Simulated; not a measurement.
# TlNiF3: energy and stress against strain, part 4 of 4

This session takes TlNiF3 and sets out to see how energy and stress answer to the strain pattern (1, 0, 0, 0, 0, 0).

DFT PBEsol, scalar-relativistic, plane waves, PAW.

### Step 13. Point ε = -0.0375

input.yaml reads:

```yaml
crystal:
  lattice:
    - [3.9183149047, 0.0, 0.0]
    - [0.0, 4.0709765244, 0.0]
    - [0.0, 0.0, 4.0709765244]
  atoms:
    - { symbol: Tl, position: [0.5, 0.5, 0.5] }
    - { symbol: Ni, position: [0.0, 0.0, 0.0], spin: -1.85 }
    - { symbol: F, position: [0.5, 0.0, 0.0] }
    - { symbol: F, position: [0.0, 0.5, 0.0] }
    - { symbol: F, position: [0.0, 0.0, 0.5] }
basis:
  ecutwfc: 420
kpoints:
  mp_grid: { grid: [8, 8, 8] }
hamiltonian:
  xc: pbesol
scf:
  occupations: { method: gaussian, width: 0.03 }
output:
  forces: true
  stress: true
  eigenvalues: true
  populations: true
  write_density: true
  write_potential: true
  elf: true
  volumetric_format: npy
magnetization:
  spin_polarized: true
```

Launch:

```bash
dft run input.yaml --threads 1 --pin off --max-ram 2560MiB --backend cpu --events-out ev --progress --plain --runs-dir out
```

Output:

```text
Warning: RAYON_NUM_THREADS=1 ignored (pool sized by the plan → 1); use --threads N
Engine: dft, x86_64-unknown-linux-gnu
Pseudopotentials: kind: paw
Pseudopotential: Tl, paw, valence charge 13, recommended cutoff 420 eV (normal), Tl.paw
Pseudopotential: Ni, paw, valence charge 18, recommended cutoff 420 eV (normal), Ni.paw
Pseudopotential: F, paw, valence charge 7, recommended cutoff 420 eV (normal), F.paw
Functional definition: PBEsol
  exchange = pbesol_x
  correlation = pbesol_c
Crystal: 5 atoms, lattice volume = 64.938 Å³
Basis set: ecut = 420 eV, 1293 PW (Γ), exchange–correlation on 54×60×60 points (8 copies of the dense FFT grid, shifted against one another)
Bands: 33, of which v1, the nominal top of the filled ones, is band 26 counted from 1 (25 counted from 0)
Symmetry: 16 space group operations
Space group: P4/mmm (ITA 123), of the structure as read, at distance tolerance 4.0e-5 Å
Magnetic group: BNS 123.339 (UNI 999), of the structure as read, at distance tolerance 4.0e-5 Å
k-points: 75 of 512
Non-local potential: Tl, projectors of the file, l = 0: 2, l = 1: 2, l = 2: 2, l = 3: 1
Non-local potential: Ni, projectors of the file, l = 0: 3, l = 1: 2, l = 2: 3, l = 3: 1
Non-local potential: F, projectors of the file, l = 0: 2, l = 1: 2, l = 2: 1
PAW form: soft (Blöchl's): semilocal exchange-correlation on the pseudo side does not see the compensation charge
PAW frozen core: Tl, regenerated for the run's functional, and the local potential with it (the file was generated under x = pbe(κ = 0.804, μ = 0.2195149727645171), c = pbe(β = 0.06672455060314922))
PAW frozen core: Ni, regenerated for the run's functional, and the local potential with it (the file was generated under x = pbe(κ = 0.804, μ = 0.2195149727645171), c = pbe(β = 0.06672455060314922))
PAW frozen core: F, regenerated for the run's functional, and the local potential with it (the file was generated under x = pbe(κ = 0.804, μ = 0.2195149727645171), c = pbe(β = 0.06672455060314922))
PAW one-centre angular grid: Tl, 590 points (default); XC on 64 Gauss nodes
PAW one-centre angular grid: Ni, 590 points (default); XC on 64 Gauss nodes
PAW one-centre angular grid: F, 110 points (default); XC on 64 Gauss nodes
Initial density: superposition of atomic densities (chi_scale 0.1, normalization cell, long waves kept (reshape's long-wave potential 0.05 eV rms))
Starting moments: Σ|m| = 1.85 μB on 1 of 5 sites
Initial wavefunctions: pseudopotential atomic-orbital guess
Functional: x = pbesol(κ = 0.804, μ = 0.12345679012345678), c = pbesol(β = 0.046)
SCF iter   1: F=—  HF=-19509.701486 eV  |F-HF|=—  |Δ(HF+E_count)|=         —  Δρ=2.57e-1 (↑2.57e-1 ↓1.27e-1)  dr2=6.42e1  dr2_m=5.79e0  M=-0.202 μB ∫|m|=0.207 μB  β_m=0.30  ethr=3.10e-3  ⟨swp⟩=6.4  Hψ=19987  notcnv=0
Mixer restart at iter 1: flushing history
preconditioner: auto → Kerker (q_TF=auto, 2.629 Å⁻¹)  [metal: Δε(μ)=0.001 eV  Ē_g=14.416 eV  σ=0.030 eV  W_gap=0.02  n_scr=18 (ndim 8)  ℏωp=30.6 eV  f_vac=0.000  D(μ)=3.56/eV (n_scr^D=30)]
spin=Collinear: Kerker preconditioning applied to the charge; magnetization (m = ρ↑ − ρ↓) channel mixes plain (no charge-response kernel on spin).
SCF iter   2: F=—  HF=-19503.086830 eV  |F-HF|=—  |Δ(HF+E_count)|=    6.61e0  Δρ=7.05e-2 (↑7.05e-2 ↓4.81e-2)  dr2=4.94e0  dr2_m=1.10e0  M=-0.624 μB ∫|m|=0.627 μB  β_m=0.34  ethr=3.10e-3  ⟨swp⟩=3.8  Hψ=12785  notcnv=0  defer=342
SCF iter   3: F=—  HF=-19502.062888 eV  |F-HF|=—  |Δ(HF+E_count)|=    1.02e0  Δρ=3.32e-2 (↑3.32e-2 ↓1.99e-2)  dr2=1.79e0  dr2_m=8.47e-2  M=-0.970 μB ∫|m|=0.974 μB  β_m=0.45  ethr=3.10e-3  ⟨swp⟩=2.9  Hψ=9512  notcnv=0  defer=336
SCF iter   4: F=—  HF=-19501.868609 eV  |F-HF|=—  |Δ(HF+E_count)|=   1.94e-1  Δρ=5.87e-2 (↑5.87e-2 ↓4.51e-2)  dr2=4.48e-1  dr2_m=1.49e0  M=-1.898 μB ∫|m|=1.909 μB  β_m=0.72  ethr=3.10e-3  ⟨swp⟩=2.3  Hψ=8199  notcnv=0  defer=333
SCF iter   5: F=—  HF=-19501.825113 eV  |F-HF|=—  |Δ(HF+E_count)|=   4.35e-2  Δρ=3.13e-2 (↑3.13e-2 ↓2.89e-2)  dr2=4.48e-1  dr2_m=3.61e-1  M=-2.000 μB ∫|m|=2.021 μB  β_m=0.67  ethr=8.61e-4  ⟨swp⟩=2.7  Hψ=9405  notcnv=0  defer=319
SCF iter   6: F=—  HF=-19501.753897 eV  |F-HF|=—  |Δ(HF+E_count)|=   7.12e-2  Δρ=1.10e-2 (↑1.05e-2 ↓1.10e-2)  dr2=8.04e-2  dr2_m=4.61e-2  M=-2.000 μB ∫|m|=2.037 μB  β_m=0.88  ethr=8.61e-4  ⟨swp⟩=2.1  Hψ=7775  notcnv=0  defer=319
SCF iter   7: F=—  HF=-19501.726280 eV  |F-HF|=—  |Δ(HF+E_count)|=         —  Δρ=1.26e-2 (↑1.26e-2 ↓1.17e-2)  dr2=1.59e-2  dr2_m=8.46e-2  M=-2.000 μB ∫|m|=2.038 μB  β_m=0.88  ethr=1.55e-4  ⟨swp⟩=3.0  Hψ=9969  notcnv=0  defer=315
Mixer restart at iter 7: flushing history
SCF iter   8: F=—  HF=-19501.719773 eV  |F-HF|=—  |Δ(HF+E_count)|=   6.51e-3  Δρ=2.33e-3 (↑2.33e-3 ↓2.18e-3)  dr2=4.81e-3  dr2_m=2.49e-3  M=-2.000 μB ∫|m|=2.034 μB  β_m=0.94  ethr=3.05e-5  ⟨swp⟩=2.7  Hψ=8265  notcnv=0  defer=315
SCF iter   9: F=—  HF=-19501.718624 eV  |F-HF|=—  |Δ(HF+E_count)|=   1.15e-3  Δρ=9.49e-4 (↑9.49e-4 ↓7.81e-4)  dr2=1.48e-3  dr2_m=2.13e-4  M=-2.000 μB ∫|m|=2.034 μB  β_m=0.97  ethr=9.25e-6  ⟨swp⟩=2.1  Hψ=5882  notcnv=0  defer=315
SCF iter  10: F=—  HF=-19501.718451 eV  |F-HF|=—  |Δ(HF+E_count)|=   1.72e-4  Δρ=5.40e-4 (↑4.34e-4 ↓5.40e-4)  dr2=5.58e-4  dr2_m=2.70e-6  M=-2.000 μB ∫|m|=2.033 μB  β_m=0.85  ethr=2.84e-6  ⟨swp⟩=2.0  Hψ=8394  notcnv=0  defer=315
SCF iter  11: F=—  HF=-19501.718227 eV  |F-HF|=—  |Δ(HF+E_count)|=   2.24e-4  Δρ=2.75e-4 (↑2.75e-4 ↓2.42e-4)  dr2=8.66e-5  dr2_m=9.68e-7  M=-2.000 μB ∫|m|=2.033 μB  β_m=0.71  ethr=1.07e-6  ⟨swp⟩=2.0  Hψ=8852  notcnv=0  defer=315
SCF iter  12: F=—  HF=-19501.718161 eV  |F-HF|=—  |Δ(HF+E_count)|=   6.57e-5  Δρ=6.43e-5 (↑5.36e-5 ↓6.43e-5)  dr2=1.94e-5  dr2_m=8.52e-8  M=-2.000 μB ∫|m|=2.033 μB  β_m=0.77  ethr=1.66e-7  ⟨swp⟩=2.0  Hψ=9094  notcnv=0  defer=315
SCF iter  13: F=—  HF=-19501.718157 eV  |F-HF|=—  |Δ(HF+E_count)|=   4.41e-6  Δρ=4.18e-5 (↑4.18e-5 ↓2.97e-5)  dr2=2.85e-6  dr2_m=8.12e-8  M=-2.000 μB ∫|m|=2.033 μB  β_m=0.88  ethr=3.73e-8  ⟨swp⟩=2.0  Hψ=5885  notcnv=0  defer=315
SCF iter  14: F=—  HF=-19501.718157 eV  |F-HF|=—  |Δ(HF+E_count)|=   2.35e-7  Δρ=7.45e-6 (↑7.45e-6 ↓7.04e-6)  dr2=2.52e-7  dr2_m=7.47e-10  M=-2.000 μB ∫|m|=2.033 μB  β_m=0.94  ethr=5.49e-9  ⟨swp⟩=2.6  Hψ=7900  notcnv=0  defer=315
SCF iter  15: F=-19501.718157 eV  HF=-19501.718157 eV  |F-HF|=1.75e-8  |Δ(HF+E_count)|=   1.75e-8  Δρ=4.87e-6 (↑4.87e-6 ↓3.33e-6)  dr2=4.60e-8  dr2_m=8.42e-10  M=-2.000 μB ∫|m|=2.033 μB  ethr=1.92e-10  ⟨swp⟩=11.7  Hψ=33751  notcnv=0
SCF 1 converged in 15 iterations: F = -19501.718157 eV  dr2 = 4.60e-8
SCF converged after 15 iterations
Magnetization: -2.0000 μB (25.0000 up, 27.0000 down)
Absolute magnetization: 2.0320 μB (∫|ρ↑−ρ↓|, with the PAW one-centre terms)
Spin contamination: 0.0018 ħ² per cell (⟨S²⟩ above its minimum at these occupations)
Per-site moments (μB) at R_I (Å): [(0.0006988549122850067, 1.1653771394141705), (-1.6629181969913875, 0.808152449094375), (-0.0831450249145979, 0.808152449094375), (-0.08671364480701944, 0.8396389081575), (-0.08671364480701975, 0.8396389081575)]
Free energy (F): -19501.718157 eV
Harris-Foulkes:  -19501.718157 eV  (|F-HF|=1.75e-8)
Internal energy: -19501.718157 eV  (E = F + TS)
E sigma→0 (E₀):  -19501.718157 eV
Fermi energy:    8.461571 eV
--- Per-component energies (eV) ---
  E_band       = -483.064617
  E_kinetic    = 1224.689898
  E_local      = -7139.281830  (includes V_loc(G=0)·N_el)
  E_nonlocal   = 1187.417347
  E_hartree    = 2895.116624
  E_xc         = -546.713561
  E_vxc        = -552.163394  (∫ρ·V_xc dr)
  E_paw        = -12193.643697  (= ΣΔE_a)
  E_vpaw       = -993.977498  (= ΣTr[D̂ρ^β])
  E_aug_tail   = 0.006778  (compensation charges beyond the density's cutoff)
  E_ewald      = -4929.672598
  E_core_change = 0.362882  (= ΣΔE_core)
  E_smearing   = -0.000000  (= −TS)
  E_closure    = -0.000000  (closes the sum)
  Σ components = -19501.718157   (vs F -19501.718157, Δ=0.00e0)
--- Forces (eV/Å), atoms counted from 1 ---
  atom   1  Tl     0.00000000     0.00000000     0.00000000
  atom   2  Ni     0.00000000     0.00000000     0.00000000
  atom   3  F      0.00000000     0.00000000     0.00000000
  atom   4  F      0.00000000     0.00000000     0.00000000
  atom   5  F      0.00000000    -0.00000000     0.00000000
  max |Σ_I F_I| component: 1.03e-29 eV/Å
--- Stress (GPa, compression-positive) ---
        6.601026      -0.000000       0.000000
       -0.000000       2.609985       0.000000
        0.000000       0.000000       2.609985
  P = ⅓ Tr σ = 3.9403 GPa (39.403 kbar)
--- Band table (eV; the first three rows and the last of 150) ---
  k-point 0 ↑: bands = ["-93.6395", "-54.2251", "-54.2251", "-54.1925", "-14.7806", "-14.0754", "-13.9665", "-1.0330", "-0.9928", "-0.9131", "-0.8991", "-0.8991", "2.5300", "2.5808", "2.5808", "4.3866", "4.6802", "4.6802", "4.7664", "4.7750", "4.8275", "4.8275", "7.2616", "7.2728", "7.2728", "8.5947", "8.6991", "14.4268", "16.2463", "16.2463", "16.7357", "19.2147", "19.2250"]
  k-point 1 ↑: bands = ["-93.6395", "-54.2252", "-54.2251", "-54.1925", "-14.7567", "-14.0766", "-13.9769", "-1.0432", "-0.9812", "-0.9362", "-0.9221", "-0.8980", "2.4683", "2.5840", "2.6447", "3.9043", "4.6147", "4.6677", "4.6860", "4.8001", "4.8081", "5.3681", "7.2719", "7.3484", "7.3597", "8.6558", "8.8133", "14.2203", "15.8714", "16.1885", "16.6714", "19.3711", "20.0100"]
  k-point 2 ↑: bands = ["-93.6395", "-54.2253", "-54.2251", "-54.1925", "-14.6941", "-14.0848", "-14.0016", "-1.0768", "-0.9899", "-0.9760", "-0.9439", "-0.8955", "2.2706", "2.7257", "2.8131", "3.2644", "4.3813", "4.4237", "4.6984", "4.8374", "4.8724", "6.1891", "7.2695", "7.5402", "7.5515", "8.6664", "9.1393", "13.2603", "16.0459", "16.0467", "16.5138", "19.7685", "21.4862"]
  k-point 74 ↓: bands = ["-95.8028", "-56.3364", "-56.3364", "-56.3100", "-14.4827", "-14.2604", "-14.2604", "-0.9250", "-0.9141", "-0.9141", "-0.8321", "-0.8105", "0.6414", "1.8281", "2.0942", "2.3506", "2.3506", "2.4962", "5.2195", "5.2348", "5.2348", "5.8272", "6.9414", "7.0585", "7.0585", "7.9984", "8.3332", "14.5341", "14.7377", "14.7377", "17.4469", "17.4469", "17.7148"]
--- Löwdin populations: 5 sites ---
  site symbol       q [e]    m [muB]
     0     Tl     12.6066     0.0034
     1     Ni     16.6748    -1.6869
     2      F      7.5321    -0.1057
     3      F      7.5273    -0.1042
     4      F      7.5273    -0.1042
  spilling = 0.002537 (of n_electrons = 52.000000)
```

Wall time 33 s (1 thread of Intel Xeon Platinum 8488C (Sapphire Rapids), shared host); peak memory 0.57 GiB.

By site:

| atom | moment in the atom's sphere (μB) | Löwdin electrons |
| --- | --- | --- |
| Tl1 | 0.00 | 12.61 |
| Ni2 | -1.66 | 16.67 |
| F3 | -0.08 | 7.53 |
| F4 | -0.09 | 7.53 |
| F5 | -0.09 | 7.53 |

Density in a lattice plane of the grid's cell (edges 3.92 and 4.07 Å, at 0.000 of the third edge), which holds Ni and F.

Values in e/Å³, 12 rows by 12 columns:
```
22.28 10.39  1.66  0.40  1.09  4.21  7.77  4.21  1.09  0.40  1.66 10.39
 2.35  1.50  0.48  0.22  0.39  0.96  1.51  0.96  0.39  0.22  0.48  1.50
 0.47  0.37  0.21  0.11  0.12  0.18  0.23  0.18  0.12  0.11  0.21  0.37
 1.34  0.90  0.36  0.12  0.06  0.05  0.06  0.05  0.06  0.12  0.36  0.90
 7.42  4.25  1.04  0.20  0.07  0.04  0.04  0.04  0.07  0.20  1.04  4.25
13.22  7.66  1.62  0.25  0.07  0.04  0.04  0.04  0.07  0.25  1.62  7.66
 7.42  4.25  1.04  0.20  0.07  0.04  0.04  0.04  0.07  0.20  1.04  4.25
 1.34  0.90  0.36  0.12  0.06  0.05  0.06  0.05  0.06  0.12  0.36  0.90
 0.47  0.37  0.21  0.11  0.12  0.18  0.23  0.18  0.12  0.11  0.21  0.37
 2.35  1.50  0.48  0.22  0.39  0.96  1.51  0.96  0.39  0.22  0.48  1.50
22.28 10.39  1.66  0.40  1.09  4.21  7.77  4.21  1.09  0.40  1.66 10.39
60.94 24.16  2.72  0.53  1.77  7.65 13.97  7.65  1.77  0.53  2.72 24.16
```
Columns run along the first of these edges and rows up along the second, over one cell in 12 and 12 even steps from the bottom left corner. Atoms in the plane (fractional): Ni at (0.00, 0.00), F at (0.50, 0.00), F at (0.00, 0.50).

ELF in the same plane.

Ten even steps from '0' (0.02) to '9' (0.81):
```
775321158987678985112357
544321147999999974112344
222211025899999852011222
111110013578887531001111
111100001234543210000111
555321000001110000012355
998763100000000000136789
899986310000000001368999
679998520000000002589997
568998520000000002589986
679998520000000002589997
899986310000000001368999
998763100000000000136789
555321000001110000012355
111100001234543210000111
111110013578887531001111
222211025899999852011222
544321147999999974112344
775321158987678985112357
986311158986468985111368
```
Columns run along the first of these edges and rows up along the second, over one cell in 24 and 20 even steps from the bottom left corner. Atoms in the plane (fractional): Ni at (0.00, 0.00), F at (0.50, 0.00), F at (0.00, 0.50).

Both are smooth fields of the valence electrons: close to the nuclei they are not physical.

Spin density (up less down) in a lattice plane of the grid's cell (edges 3.92 and 4.07 Å, at 0.000 of the third edge), which holds Ni and F.

Ten even steps from '0' (-6.91 e/Å³) to '9' (0.00 e/Å³):
```
247899999999999999999874
679999999999999999999997
889999999999999999999998
999999999999999999999999
999999999999999999999999
999999999999999999999999
999999999999999999999999
999999999999999999999999
999999999999999999999999
999999999999999999999999
999999999999999999999999
999999999999999999999999
999999999999999999999999
999999999999999999999999
999999999999999999999999
999999999999999999999999
889999999999999999999998
679999999999999999999997
247899999999999999999874
024789999999999999998742
```
Columns run along the first of these edges and rows up along the second, over one cell in 24 and 20 even steps from the bottom left corner. Atoms in the plane (fractional): Ni at (0.00, 0.00), F at (0.50, 0.00), F at (0.00, 0.50).

Outside the cores ELF peaks at 0.82 in the shell around F, 0.5 Å from F.

### Step 14. ε = 0.1312

input.yaml: that of step 13 with these lines changed.

```diff
@@ -2,3 +2,3 @@
   lattice:
-    - [3.9183149047, 0.0, 0.0]
+    - [4.6050886444, 0.0, 0.0]
     - [0.0, 4.0709765244, 0.0]
@@ -24,6 +24,2 @@
   populations: true
-  write_density: true
-  write_potential: true
-  elf: true
-  volumetric_format: npy
 magnetization:
```

Launch:

```bash
dft run input.yaml --threads 1 --pin off --max-ram 2560MiB --backend cpu --events-out ev --progress --plain --runs-dir out
```

Output, shortened:

```text
[...]
SCF converged after 16 iterations
Magnetization: -2.0000 μB (25.0000 up, 27.0000 down)
Absolute magnetization: 2.0307 μB (∫|ρ↑−ρ↓|, with the PAW one-centre terms)
Spin contamination: 0.0018 ħ² per cell (⟨S²⟩ above its minimum at these occupations)
[...]
       -0.000000      -5.652073       0.000000
        0.000000       0.000000      -5.652073
  P = ⅓ Tr σ = -6.9282 GPa (-69.282 kbar)
--- Band table (eV; the first three rows and the last of 150) ---
[...]
--- Löwdin populations: 5 sites ---
  site symbol       q [e]    m [muB]
     0     Tl     12.5440     0.0019
     1     Ni     16.6665    -1.7085
     2      F      7.5367    -0.0932
     3      F      7.5593    -0.0988
     4      F      7.5593    -0.0988
  spilling = 0.002578 (of n_electrons = 52.000000)
```

Wall time 39 s (1 thread of Intel Xeon Platinum 8488C (Sapphire Rapids), shared host); peak memory 0.6 GiB.

### Step 15. Results of the scan

The scan, with free energies counted from the undisturbed cell:

| ε | ΔE (meV/atom) | stress on the pattern (GPa) | pressure (GPa) | gap on the mesh (eV) | moment (μB/cell) |
| --- | --- | --- | --- | --- | --- |
| -0.1500 | 230.3 | -45.87 | 24.8 | 0.00 | -1.53 |
| -0.1125 | 115.5 | -28.81 | 16.1 | 0.00 | -1.84 |
| -0.0750 | 44.9 | -16.18 | 9.3 | 0.00 | -1.98 |
| -0.0375 | 9.7 | -6.60 | 3.9 | 0.26 | -2.00 |
| 0.0000 | 0.0 | 0.00 | 0.0 | 0.40 | -2.00 |
| 0.0375 | 7.4 | 4.39 | -2.9 | 0.33 | -2.00 |
| 0.0750 | 26.1 | 7.22 | -4.9 | 0.26 | -2.00 |
| 0.1125 | 51.8 | 8.94 | -6.4 | 0.20 | -2.00 |
| 0.1312 | 66.4 | 9.48 | -6.9 | 0.18 | -2.00 |
| 0.1500 | 81.7 | 9.87 | -7.4 | 0.15 | -2.00 |

Where the gap reads zero, the mesh chosen for the insulator is on the coarse side.

### Step 16. Outcome

This closing draws on all 4 parts.

| quantity | value |
| --- | --- |
| slope of the stress at ε = 0, over ±0.0375 | 147 GPa |
| step 8, run with preconditioner kerker (against step 7) | 0.0 meV/atom |
| step 11, run with xc_grid 3, scf.algorithm density_mixing (against step 10) | 0.0 meV/atom |

In words: The slope of the stress at zero strain, 147 GPa, estimates C11 with clamped ions in this Cartesian frame; letting the atoms relax could not make it stiffer. The step is wide, so higher orders mix in. The undisturbed cell stays the lowest of the sampled points. Compression costs more than tension: 230.3 against 81.7 meV/atom at the ends. These runs have no spin-orbit coupling; with Tl it would split and shift bands. With one magnetic atom in the cell only ferromagnetic order fits, and no U was applied, so an antiferromagnetic state was not tested. Without a U such compounds often come out metallic though many are antiferromagnetic insulators.
